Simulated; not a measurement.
# InSe: guest atoms put in, part 2 of 4

This session takes InSe and sets out to relax the crystal and test it as a host for Na.

DFT PBE+D3(BJ), scalar-relativistic, plane waves, PAW.

### Step 3. Relaxing cell and atoms

The COD entry's cell or inner coordinates are ideal or old and differ from later refinements, so a difference from it is no clean test against experiment.

Input file input.yaml:

```yaml
crystal:
  lattice:
    - [2.0, 1.1547005384, 8.44]
    - [-2.0, 1.1547005384, 8.44]
    - [0.0, -2.3094010768, 8.44]
  atoms:
    - { symbol: In, position: [0.0, 0.0, 0.0] }
    - { symbol: In, position: [0.1114, 0.1114, 0.1114] }
    - { symbol: Se, position: [0.6165, 0.6165, 0.6165] }
    - { symbol: Se, position: [0.8281, 0.8281, 0.8281] }
basis:
  ecutwfc: 420
kpoints:
  mp_grid: { grid: [12, 12, 12] }
hamiltonian:
  xc: pbe
  dispersion: d3bj
scf:
  occupations: { method: gaussian, width: 0.02 }
output:
  forces: true
  stress: true
  eigenvalues: true
relax:
  adjacent_minimum: "off"
  f_tol: 0.02
  max_steps: 70
  cell: { stress_tol: 0.1 }
```

Command:

```console
$ dft run input.yaml --threads 2 --pin off --max-ram 5120MiB --backend cpu --events-out ev --progress --plain --runs-dir out
```

Output:

```text
Warning: RAYON_NUM_THREADS=2 ignored (pool sized by the plan → 2); use --threads N
basis.fft_grid_basis auto: the FFT boxes are laid along the combinations [[1, 0, -1], [0, 1, -1], [0, 0, 1]] of the cell's own vectors, 4.000, 4.000 and 8.750 Å long. The dense box has 27×27×60 points. Along the cell's own vectors, as sized, it would have 60×60×60, 4.94 times as many. Of the 6 symmetry operations that the crystal satisfies within crystal.symmetry.tolerance (time reversal apart; of a slab, those that keep its plane) the dense box along the cell's own vectors carries 6, and the one as laid loses 4 of those. basis.fft_grid_basis: typed keeps the cell's own vectors: state it where this run's energies or levels are differenced outside the engine with another run's, or held beside a run that keeps those vectors.
Engine: dft, aarch64-unknown-linux-gnu
Pseudopotentials: kind: paw
Pseudopotential: In, paw, valence charge 13, recommended cutoff 420 eV (normal), In.paw
Pseudopotential: Se, paw, valence charge 16, recommended cutoff 420 eV (normal), Se.paw
Functional definition: PBE
  parameter kappa = 0.804
  parameter beta = 0.06672455060314922
  exchange = pbe_x(kappa = kappa, mu = beta*pi^2/3)
  correlation = pbe_c(beta = beta)
Crystal: 4 atoms, lattice volume = 116.948 Å³
Basis set: ecut = 420 eV, 2309 PW (Γ), FFT grids on a1−a3, a2−a3, a3, exchange–correlation on 54×54×120 points (8 copies of the dense FFT grid, shifted against one another)
Bands: 35, of which v1, the nominal top of the filled ones, is band 29 counted from 1 (28 counted from 0)
Symmetry: 6 space group operations
Space group: R3m (ITA 160), of the structure as read, at distance tolerance 4.9e-5 Å
k-points: 189 of 1728 (time reversal used)
Non-local potential: In, projectors of the file, l = 0: 2, l = 1: 2, l = 2: 2, l = 3: 2
Non-local potential: Se, projectors of the file, l = 0: 2, l = 1: 2, l = 2: 3, l = 3: 1
PAW form: soft (Blöchl's): semilocal exchange-correlation on the pseudo side does not see the compensation charge
PAW one-centre angular grid: In, 590 points (default); XC on 64 Gauss nodes
PAW one-centre angular grid: Se, 590 points (default); XC on 64 Gauss nodes
Initial density: superposition of atomic densities (neutral atoms: chi_scale 0, normalization atom), corrected by the library's trained network
Initial wavefunctions: pseudopotential atomic-orbital guess
Functional: x = pbe(κ = 0.804, μ = 0.2195149727645171), c = pbe(β = 0.06672455060314922)
SCF iter   1: F=—  HF=-22137.070078 eV  |F-HF|=—  |Δ(HF+E_count)|=         —  Δρ=1.74e-3  dr2=1.08e-2  ethr=1.77e-3  ⟨swp⟩=7.0  Hψ=27523  notcnv=0
preconditioner: auto → Resta (q_TF=auto, 2.427 Å⁻¹)  ε∞=3.3  [insulator: Δε(μ)=0.436 eV  Ē_g=13.994 eV  σ=0.020 eV  W_gap=1.00  n_scr=30 (ndim 8)  ℏωp=21.2 eV  f_vac=0.086  D(μ)=0.00/eV (n_scr^D=0)  ε∞_Penn≈3.3]
SCF iter   2: F=—  HF=-22137.065827 eV  |F-HF|=—  |Δ(HF+E_count)|=   4.25e-3  Δρ=7.94e-4  dr2=6.33e-4  ethr=1.87e-5  ⟨swp⟩=2.3  Hψ=12620  notcnv=0  defer=224
SCF iter   3: F=—  HF=-22137.065845 eV  |F-HF|=—  |Δ(HF+E_count)|=   1.77e-5  Δρ=3.89e-4  dr2=1.65e-4  ethr=1.09e-6  ⟨swp⟩=2.0  Hψ=9755  notcnv=0  defer=224
SCF iter   4: F=—  HF=-22137.065939 eV  |F-HF|=—  |Δ(HF+E_count)|=   9.44e-5  Δρ=1.04e-4  dr2=1.51e-5  ethr=2.84e-7  ⟨swp⟩=2.3  Hψ=8630  notcnv=0  defer=224
SCF iter   5: F=—  HF=-22137.065940 eV  |F-HF|=—  |Δ(HF+E_count)|=   6.03e-7  Δρ=2.62e-5  dr2=1.68e-6  ethr=2.60e-8  ⟨swp⟩=2.0  Hψ=11872  notcnv=0  defer=224
SCF iter   6: F=—  HF=-22137.065941 eV  |F-HF|=—  |Δ(HF+E_count)|=   1.07e-6  Δρ=8.99e-6  dr2=1.32e-7  ethr=2.90e-9  ⟨swp⟩=2.0  Hψ=11872  notcnv=0  defer=224
SCF iter   7: F=-22137.065941 eV  HF=-22137.065941 eV  |F-HF|=6.44e-9  |Δ(HF+E_count)|=   2.10e-7  Δρ=2.00e-6  dr2=5.48e-9  ethr=1.72e-10  ⟨swp⟩=8.3  Hψ=24701  notcnv=0
SCF 1 converged in 7 iterations: F = -22137.065941 eV  dr2 = 5.48e-9
relax step   1: F+E_penalty+E_count = -22137.06594116 eV  Δ(F+E_penalty+E_count) = +0.000e0 eV  max|allowed force component| = 3.714e-1 eV/Å  Δτ_max = 0.0000 Å  P = +0.965 GPa  Ω = 116.948 Å³  (7 SCF iters, dr2 threshold 1.00e-7 eV, accepted)
Crystal: 4 atoms, lattice volume = 116.999 Å³
Basis set: ecut = 420 eV, 2295 PW (Γ), FFT grids on a1−a3, a2−a3, a3, exchange–correlation on 54×54×120 points (8 copies of the dense FFT grid, shifted against one another)
Initial density: handed on by an earlier stage of this run
Initial wavefunctions: those handed on with the density
iter 1 solved again at ethr=5.37e-5 eV; its pass at ethr=3.10e-3 eV (dr2=3.11e-2 eV) is discarded
SCF iter   1: F=—  HF=-22137.066128 eV  |F-HF|=—  |Δ(HF+E_count)|=         —  Δρ=4.82e-3  dr2=3.31e-2  ethr=5.37e-5  ⟨swp⟩=2.1  Hψ=36786  notcnv=0
preconditioner: auto → Resta (q_TF=auto, 2.427 Å⁻¹)  ε∞=3.3  [insulator: Δε(μ)=0.420 eV  Ē_g=13.880 eV  σ=0.020 eV  W_gap=1.00  n_scr=30 (ndim 8)  ℏωp=21.2 eV  f_vac=0.070  D(μ)=0.00/eV (n_scr^D=0)  ε∞_Penn≈3.3]
SCF iter   2: F=—  HF=-22137.057588 eV  |F-HF|=—  |Δ(HF+E_count)|=   8.54e-3  Δρ=1.85e-3  dr2=3.27e-3  ethr=5.37e-5  ⟨swp⟩=4.0  Hψ=13424  notcnv=0  defer=1
SCF iter   3: F=—  HF=-22137.056821 eV  |F-HF|=—  |Δ(HF+E_count)|=   7.67e-4  Δρ=7.41e-4  dr2=6.15e-4  ethr=5.63e-6  ⟨swp⟩=3.0  Hψ=13111  notcnv=0  defer=1
SCF iter   4: F=—  HF=-22137.056838 eV  |F-HF|=—  |Δ(HF+E_count)|=   1.72e-5  Δρ=1.78e-4  dr2=5.73e-5  ethr=1.06e-6  ⟨swp⟩=2.0  Hψ=12902  notcnv=0  defer=1
SCF iter   5: F=—  HF=-22137.056846 eV  |F-HF|=—  |Δ(HF+E_count)|=   8.35e-6  Δρ=6.21e-5  dr2=6.57e-6  ethr=9.88e-8  ⟨swp⟩=2.0  Hψ=12094  notcnv=0  defer=1
SCF iter   6: F=—  HF=-22137.056848 eV  |F-HF|=—  |Δ(HF+E_count)|=   1.55e-6  Δρ=2.04e-5  dr2=7.70e-7  ethr=1.13e-8  ⟨swp⟩=2.0  Hψ=12094  notcnv=0  defer=1
SCF iter   7: F=-22137.056849 eV  HF=-22137.056849 eV  |F-HF|=1.79e-8  |Δ(HF+E_count)|=   9.53e-7  Δρ=6.77e-6  dr2=4.90e-8  ethr=6.90e-10  ⟨swp⟩=5.6  Hψ=28501  notcnv=0
SCF 2 converged in 7 iterations: F = -22137.056849 eV  dr2 = 4.90e-8
relax step   2: F+E_penalty+E_count = -22137.05684879 eV  Δ(F+E_penalty+E_count) = +9.092e-3 eV  max|allowed force component| = 6.577e-1 eV/Å  Δτ_max = 0.0647 Å  P = -0.526 GPa  Ω = 116.999 Å³  energy of the carried Pulay correction = -9.616e-6 eV  (7 SCF iters, dr2 threshold 4.00e-7 eV, rejected (line search))
Crystal: 4 atoms, lattice volume = 117.648 Å³
Basis set: ecut = 420 eV, 2307 PW (Γ), FFT grids on a1−a3, a2−a3, a3, exchange–correlation on 54×54×120 points (8 copies of the dense FFT grid, shifted against one another)
iter 1 solved again at ethr=3.21e-5 eV; its pass at ethr=3.10e-3 eV (dr2=1.86e-2 eV) is discarded
SCF iter   1: F=—  HF=-22137.087029 eV  |F-HF|=—  |Δ(HF+E_count)|=         —  Δρ=3.12e-3  dr2=1.83e-2  ethr=3.21e-5  ⟨swp⟩=2.1  Hψ=31269  notcnv=0
preconditioner: auto → Resta (q_TF=auto, 2.425 Å⁻¹)  ε∞=3.3  [insulator: Δε(μ)=0.400 eV  Ē_g=13.912 eV  σ=0.020 eV  W_gap=1.00  n_scr=30 (ndim 8)  ℏωp=21.1 eV  f_vac=0.081  D(μ)=0.00/eV (n_scr^D=0)  ε∞_Penn≈3.3]
SCF iter   2: F=—  HF=-22137.082614 eV  |F-HF|=—  |Δ(HF+E_count)|=   4.41e-3  Δρ=1.06e-3  dr2=1.10e-3  ethr=3.16e-5  ⟨swp⟩=3.4  Hψ=11738  notcnv=0
SCF iter   3: F=—  HF=-22137.082351 eV  |F-HF|=—  |Δ(HF+E_count)|=   2.64e-4  Δρ=4.54e-4  dr2=2.45e-4  ethr=1.90e-6  ⟨swp⟩=3.0  Hψ=12890  notcnv=0
SCF iter   4: F=—  HF=-22137.082341 eV  |F-HF|=—  |Δ(HF+E_count)|=   9.69e-6  Δρ=1.08e-4  dr2=2.29e-5  ethr=4.22e-7  ⟨swp⟩=2.0  Hψ=11843  notcnv=0
SCF iter   5: F=—  HF=-22137.082335 eV  |F-HF|=—  |Δ(HF+E_count)|=   5.95e-6  Δρ=4.07e-5  dr2=2.78e-6  ethr=3.95e-8  ⟨swp⟩=2.0  Hψ=12096  notcnv=0
SCF iter   6: F=—  HF=-22137.082336 eV  |F-HF|=—  |Δ(HF+E_count)|=   1.01e-6  Δρ=1.29e-5  dr2=2.87e-7  ethr=4.79e-9  ⟨swp⟩=2.0  Hψ=12096  notcnv=0
SCF iter   7: F=—  HF=-22137.082336 eV  |F-HF|=—  |Δ(HF+E_count)|=   3.59e-7  Δρ=4.75e-6  dr2=2.32e-8  ethr=4.95e-10  ⟨swp⟩=3.0  Hψ=12046  notcnv=0
SCF iter   8: F=—  HF=-22137.082336 eV  |F-HF|=—  |Δ(HF+E_count)|=   1.98e-8  Δρ=1.01e-6  dr2=1.46e-9  ethr=4.00e-11  ⟨swp⟩=2.0  Hψ=10240  notcnv=0
SCF iter   9: F=-22137.082336 eV  HF=-22137.082336 eV  |F-HF|=1.24e-10  |Δ(HF+E_count)|=   3.03e-9  Δρ=2.94e-7  dr2=1.39e-10  ethr=1.00e-12  ⟨swp⟩=5.0  Hψ=25126  notcnv=0
the search or the solves at the SCF's close seem to have found levels that the self-consistency loop had missed (the run counts 1). By its estimate they hold under 1e-12 electrons; where the run keeps them, the occupations were computed again with them
SCF 3 converged in 9 iterations: F = -22137.082336 eV  dr2 = 1.39e-10
relax step   3: F+E_penalty+E_count = -22137.08233646 eV  Δ(F+E_penalty+E_count) = -1.640e-2 eV  max|allowed force component| = 3.294e-3 eV/Å  Δτ_max = 0.0315 Å  P = -0.014 GPa  Ω = 117.648 Å³  energy of the carried Pulay correction = -1.309e-4 eV  (9 SCF iters, accepted)
Crystal: 4 atoms, lattice volume = 117.187 Å³
iter 1 solved again at ethr=1.81e-6 eV; its pass at ethr=3.10e-3 eV (dr2=1.05e-3 eV) is discarded
SCF iter   1: F=—  HF=-22137.083526 eV  |F-HF|=—  |Δ(HF+E_count)|=         —  Δρ=1.11e-3  dr2=1.02e-3  ethr=1.81e-6  ⟨swp⟩=3.0  Hψ=37838  notcnv=0
preconditioner: auto → Resta (q_TF=auto, 2.427 Å⁻¹)  ε∞=3.3  [insulator: Δε(μ)=0.316 eV  Ē_g=13.917 eV  σ=0.020 eV  W_gap=1.00  n_scr=30 (ndim 8)  ℏωp=21.1 eV  f_vac=0.077  D(μ)=0.00/eV (n_scr^D=0)  ε∞_Penn≈3.3]
SCF iter   2: F=—  HF=-22137.083240 eV  |F-HF|=—  |Δ(HF+E_count)|=   2.86e-4  Δρ=4.91e-4  dr2=1.33e-4  ethr=1.76e-6  ⟨swp⟩=3.0  Hψ=12096  notcnv=0
SCF iter   3: F=—  HF=-22137.083224 eV  |F-HF|=—  |Δ(HF+E_count)|=   1.61e-5  Δρ=1.17e-4  dr2=1.10e-5  ethr=2.29e-7  ⟨swp⟩=2.0  Hψ=11340  notcnv=0
SCF iter   4: F=—  HF=-22137.083221 eV  |F-HF|=—  |Δ(HF+E_count)|=   2.43e-6  Δρ=4.28e-5  dr2=1.94e-6  ethr=1.89e-8  ⟨swp⟩=2.0  Hψ=12096  notcnv=0
SCF iter   5: F=—  HF=-22137.083223 eV  |F-HF|=—  |Δ(HF+E_count)|=   1.29e-6  Δρ=1.13e-5  dr2=1.47e-7  ethr=3.35e-9  ⟨swp⟩=2.0  Hψ=12096  notcnv=0
SCF iter   6: F=-22137.083223 eV  HF=-22137.083223 eV  |F-HF|=4.41e-8  |Δ(HF+E_count)|=   1.74e-7  Δρ=3.11e-6  dr2=2.46e-8  ethr=2.18e-10  ⟨swp⟩=4.4  Hψ=25031  notcnv=0
SCF 4 converged in 6 iterations: F = -22137.083223 eV  dr2 = 2.46e-8
relax step   4: F+E_penalty+E_count = -22137.08322290 eV  Δ(F+E_penalty+E_count) = -8.864e-4 eV  max|allowed force component| = 1.419e-2 eV/Å  Δτ_max = 0.0141 Å  P = -0.016 GPa  Ω = 117.187 Å³  energy of the carried Pulay correction = -4.493e-5 eV  (6 SCF iters, dr2 threshold 1.26e-7 eV, accepted)
Crystal: 4 atoms, lattice volume = 117.371 Å³
iter 1 solved again at ethr=6.72e-7 eV; its pass at ethr=3.10e-3 eV (dr2=3.90e-4 eV) is discarded
SCF iter   1: F=—  HF=-22137.083349 eV  |F-HF|=—  |Δ(HF+E_count)|=         —  Δρ=3.40e-4  dr2=3.75e-4  ethr=6.72e-7  ⟨swp⟩=2.1  Hψ=32057  notcnv=0
preconditioner: auto → Resta (q_TF=auto, 2.426 Å⁻¹)  ε∞=3.3  [insulator: Δε(μ)=0.290 eV  Ē_g=13.911 eV  σ=0.020 eV  W_gap=1.00  n_scr=30 (ndim 8)  ℏωp=21.1 eV  f_vac=0.079  D(μ)=0.00/eV (n_scr^D=0)  ε∞_Penn≈3.3]
SCF iter   2: F=—  HF=-22137.083270 eV  |F-HF|=—  |Δ(HF+E_count)|=   7.92e-5  Δρ=1.29e-4  dr2=2.48e-5  ethr=6.46e-7  ⟨swp⟩=2.0  Hψ=7572  notcnv=0
SCF iter   3: F=—  HF=-22137.083258 eV  |F-HF|=—  |Δ(HF+E_count)|=   1.14e-5  Δρ=6.68e-5  dr2=6.37e-6  ethr=4.27e-8  ⟨swp⟩=3.0  Hψ=12096  notcnv=0
SCF iter   4: F=—  HF=-22137.083258 eV  |F-HF|=—  |Δ(HF+E_count)|=   4.56e-7  Δρ=1.73e-5  dr2=5.29e-7  ethr=1.10e-8  ⟨swp⟩=2.0  Hψ=11524  notcnv=0
SCF iter   5: F=—  HF=-22137.083258 eV  |F-HF|=—  |Δ(HF+E_count)|=   9.11e-9  Δρ=6.78e-6  dr2=6.01e-8  ethr=9.12e-10  ⟨swp⟩=2.0  Hψ=12096  notcnv=0
SCF iter   6: F=-22137.083258 eV  HF=-22137.083258 eV  |F-HF|=3.49e-9  |Δ(HF+E_count)|=   3.19e-8  Δρ=1.93e-6  dr2=6.23e-9  ethr=5.50e-11  ⟨swp⟩=4.2  Hψ=23857  notcnv=0
SCF 5 converged in 6 iterations: F = -22137.083258 eV  dr2 = 6.23e-9
relax step   5: F+E_penalty+E_count = -22137.08325792 eV  Δ(F+E_penalty+E_count) = -3.501e-5 eV  max|allowed force component| = 9.307e-3 eV/Å  Δτ_max = 0.0030 Å  P = -0.025 GPa  Ω = 117.371 Å³  energy of the carried Pulay correction = -7.924e-5 eV  (6 SCF iters, dr2 threshold 3.19e-8 eV, accepted)
Basis set: ecut = 420 eV, 2295 PW (Γ), FFT grids on a1−a3, a2−a3, a3, exchange–correlation on 60×60×120 points (8 copies of the dense FFT grid, shifted against one another)
Initial wavefunctions: pseudopotential atomic-orbital guess (no wavefunctions were taken with the density)
iter 1 solved again at ethr=3.65e-7 eV; its pass at ethr=3.10e-3 eV (dr2=2.12e-4 eV) is discarded
SCF iter   1: F=—  HF=-22137.080114 eV  |F-HF|=—  |Δ(HF+E_count)|=         —  Δρ=2.94e-4  dr2=2.50e-6  ethr=3.65e-7  ⟨swp⟩=3.0  Hψ=40922  notcnv=0
preconditioner: auto → Resta (q_TF=auto, 2.426 Å⁻¹)  ε∞=3.3  [insulator: Δε(μ)=0.286 eV  Ē_g=13.913 eV  σ=0.020 eV  W_gap=1.00  n_scr=30 (ndim 8)  ℏωp=21.1 eV  f_vac=0.079  D(μ)=0.00/eV (n_scr^D=0)  ε∞_Penn≈3.3]
SCF iter   2: F=—  HF=-22137.082470 eV  |F-HF|=—  |Δ(HF+E_count)|=   2.36e-3  Δρ=1.48e-4  dr2=5.75e-7  ethr=4.32e-9  ⟨swp⟩=2.1  Hψ=9390  notcnv=0
SCF iter   3: F=—  HF=-22137.083329 eV  |F-HF|=—  |Δ(HF+E_count)|=   8.60e-4  Δρ=1.52e-5  dr2=5.64e-8  ethr=9.91e-10  ⟨swp⟩=3.0  Hψ=10998  notcnv=0
SCF iter   4: F=—  HF=-22137.083338 eV  |F-HF|=—  |Δ(HF+E_count)|=   8.29e-6  Δρ=3.44e-6  dr2=7.39e-9  ethr=9.72e-11  ⟨swp⟩=2.0  Hψ=12095  notcnv=0
SCF iter   5: F=—  HF=-22137.083338 eV  |F-HF|=—  |Δ(HF+E_count)|=   3.47e-7  Δρ=1.20e-6  dr2=1.87e-9  ethr=1.27e-11  ⟨swp⟩=2.0  Hψ=8251  notcnv=0
SCF iter   6: F=—  HF=-22137.083338 eV  |F-HF|=—  |Δ(HF+E_count)|=   3.37e-8  Δρ=3.60e-7  dr2=2.83e-10  ethr=3.22e-12  ⟨swp⟩=2.0  Hψ=8310  notcnv=0
SCF iter   7: F=-22137.083338 eV  HF=-22137.083338 eV  |F-HF|=8.00e-11  |Δ(HF+E_count)|=  8.80e-10  Δρ=1.14e-7  dr2=3.05e-11  ethr=1.00e-12  ⟨swp⟩=4.0  Hψ=19972  notcnv=0
SCF 6 converged in 7 iterations: F = -22137.083338 eV  dr2 = 3.05e-11
relax step   6: F+E_penalty+E_count = -22137.08333798 eV  Δ(F+E_penalty+E_count) = -8.007e-5 eV  max|allowed force component| = 9.268e-3 eV/Å  Δτ_max = 0.0000 Å  P = -0.026 GPa  Ω = 117.371 Å³  stress off target by 5.13e-2 GPa  SCF on the basis re-selected at this cell (its energy is not comparable with the rows above)  (7 SCF iters)
basis re-selected at this cell: Δ(F+E_penalty+E_count) = -8.007e-5 eV, ΔP = -0.001 GPa vs the last step (what re-selecting the basis moved, of the pressure what is left beyond the Pulay correction that the steps carried, after the strain that the cell walked since its last selection, with what the two solves' SCF thresholds leave and, on support functions, any second-order correction that the steps lacked; it is no measure of the basis error at this ecutwfc). The dense FFT grid was sized anew with the basis: this SCF ran on 30×30×60 points, the steps before it on 27×27×60, so part of this shift can come from that change (see relax.cell in the input reference). This SCF's stress stands 5.13e-2 GPa from its target on what of the cell is left free (relax.cell.stress_tol is 1.00e-1 GPa) and its largest allowed force component is 9.27e-3 eV/Å (relax.f_tol is 2.00e-2 eV/Å): within both
SCF converged after 7 iterations
Free energy (F): -22137.083338 eV
Harris-Foulkes:  -22137.083338 eV  (|F-HF|=8.00e-11)
Internal energy: -22137.083338 eV  (E = F + TS)
E sigma→0 (E₀):  -22137.083338 eV
Fermi energy:    7.437913 eV
--- Per-component energies (eV) ---
  E_band       = -913.769953
  E_kinetic    = 722.338430
  E_local      = -7880.748921  (includes V_loc(G=0)·N_el)
  E_nonlocal   = -457.054893
  E_hartree    = 3632.634669
  E_xc         = -638.628145
  E_vxc        = -394.368766  (∫ρ·V_xc dr)
  E_paw        = -12132.681639  (= ΣΔE_a)
  E_vpaw       = -169.204350  (= ΣTr[D̂ρ^β])
  E_aug_tail   = -0.001156  (compensation charges beyond the density's cutoff)
  E_ewald      = -5381.744771
  E_disp       = -1.196912  (pairwise vdW)
  E_smearing   = -0.000000  (= −TS)
  E_closure    = 0.000000  (closes the sum)
  Σ components = -22137.083338   (vs F -22137.083338, Δ=0.00e0)
--- Forces (eV/Å), atoms counted from 1 ---
  atom   1  In    -0.00000000     0.00000000     0.00013896
  atom   2  In    -0.00000000     0.00000000    -0.00087990
  atom   3  Se     0.00000000    -0.00000000    -0.00852732
  atom   4  Se     0.00000000    -0.00000000     0.00926826
  max |Σ_I F_I| component: 5.57e-9 eV/Å
--- Stress (GPa, compression-positive) ---
       -0.051251       0.000000       0.000000
        0.000000      -0.051251      -0.000000
        0.000000      -0.000000       0.025075
  P = ⅓ Tr σ = -0.0258 GPa (-0.258 kbar)
--- Band table (eV; the first three rows and the last of 189) ---
  k-point 0: bands = ["-40.2063", "-40.2063", "-40.2012", "-40.2012", "-40.1780", "-40.1780", "-40.1745", "-40.1745", "-40.1675", "-40.1646", "-7.5531", "-7.3650", "-7.3650", "-7.2805", "-7.2805", "-7.2737", "-7.2737", "-7.0979", "-7.0979", "-7.0689", "-6.2382", "-5.7798", "0.9400", "3.8891", "5.7026", "5.9005", "5.9005", "6.0387", "6.0387", "8.9667", "9.2943", "11.5218", "11.5218", "12.4007", "12.6616"]
  k-point 1: bands = ["-40.2063", "-40.2063", "-40.2012", "-40.2012", "-40.1780", "-40.1780", "-40.1745", "-40.1745", "-40.1675", "-40.1646", "-7.5528", "-7.3911", "-7.3640", "-7.3059", "-7.2758", "-7.2756", "-7.2703", "-7.1172", "-7.0985", "-7.0423", "-6.1629", "-5.7189", "0.9914", "3.7470", "5.3185", "5.7476", "5.8093", "5.9688", "6.1015", "9.1168", "9.6678", "11.1208", "11.5893", "12.2983", "12.5906"]
  k-point 2: bands = ["-40.2063", "-40.2063", "-40.2012", "-40.2011", "-40.1780", "-40.1780", "-40.1745", "-40.1745", "-40.1675", "-40.1645", "-7.5557", "-7.4472", "-7.3678", "-7.3623", "-7.2806", "-7.2629", "-7.2600", "-7.1347", "-7.1001", "-7.0080", "-5.9612", "-5.5527", "1.1237", "3.3418", "4.5327", "5.4968", "5.5887", "5.7771", "6.2174", "9.3072", "9.9218", "10.8709", "11.7402", "11.7787", "12.9909"]
  k-point 188: bands = ["-40.2063", "-40.2063", "-40.2012", "-40.2012", "-40.1780", "-40.1780", "-40.1745", "-40.1745", "-40.1675", "-40.1646", "-7.5534", "-7.3653", "-7.3653", "-7.2803", "-7.2803", "-7.2738", "-7.2738", "-7.0978", "-7.0978", "-7.0763", "-6.1084", "-5.9215", "1.3114", "2.9490", "5.8305", "5.8305", "6.1173", "6.1173", "7.2951", "7.5807", "9.3688", "11.4237", "11.4237", "12.8106", "12.8106"]
--- Relaxed structure (5 steps of the walk, 4 accepted, 1 SCFs on fresh bases) ---
  F+E_penalty+E_count = -22137.08333798 eV   max|allowed force component| = 9.268e-3 eV/Å   (the final SCF, on the basis selected at the relaxed cell)
  cell:  # Å, volume = 117.3708 Å³
    - [2.020166998929984, 1.1663439606402257, 8.302234757251151]
    - [-2.020166998929984, 1.1663439606402257, 8.302234757251151]
    - [-8.712246544343867e-34, -2.3326879212804497, 8.302234757251151]
  atoms:
    - { symbol: In, position: [-0.0003749257532045394, -0.0003749257532045394, -0.00037492575320453983] }
    - { symbol: In, position: [0.11174879972363903, 0.11174879972363903, 0.11174879972363902] }
    - { symbol: Se, position: [0.6148469496943612, 0.6148469496943612, 0.6148469496943612] }
    - { symbol: Se, position: [0.8297791763352046, 0.8297791763352046, 0.8297791763352046] }
```

Run time: 6.7 min. Hardware: 2 threads of Arm Neoverse N1, shared host; peak memory 0.81 GiB.

Step by step:

```
step  E - E(step 1) (eV/cell)  largest force component (eV/Å)  pressure (GPa)  volume (Å³)
   1                   0.0000                          0.3714            0.96       116.95
   2                   0.0091                          0.6577           -0.53       117.00
   3                  -0.0164                          0.0033           -0.01       117.65
   4                  -0.0173                          0.0142           -0.02       117.19
   5                  -0.0173                          0.0093           -0.02       117.37
   6                  -0.0174                          0.0093           -0.03       117.37
```

Step 1 is the start. Step 6 repeats the geometry before it on a plane-wave basis chosen anew for that cell, so its energy need not be comparable with the rows above. Step 2 was tried and not accepted.

Lengths and angles in the start's conventional setting:

|  | before | after | change |
| --- | --- | --- | --- |
| a (Å) | 4.000 | 4.040 | +1.0 % |
| b (Å) | 4.000 | 4.040 | +1.0 % |
| c (Å) | 25.320 | 24.907 | -1.6 % |
| volume (Å³/atom) | 29.24 | 29.34 | +0.4 % |
| shortest distance (Å) | 2.634 | 2.660 | +1.0 % |
| space group (0.01 Å) | R3m | R3m | same |

The run keeps the 6 symmetry operations of the start, so it could not have lowered the symmetry.

(Continued in part 3 of 4.)
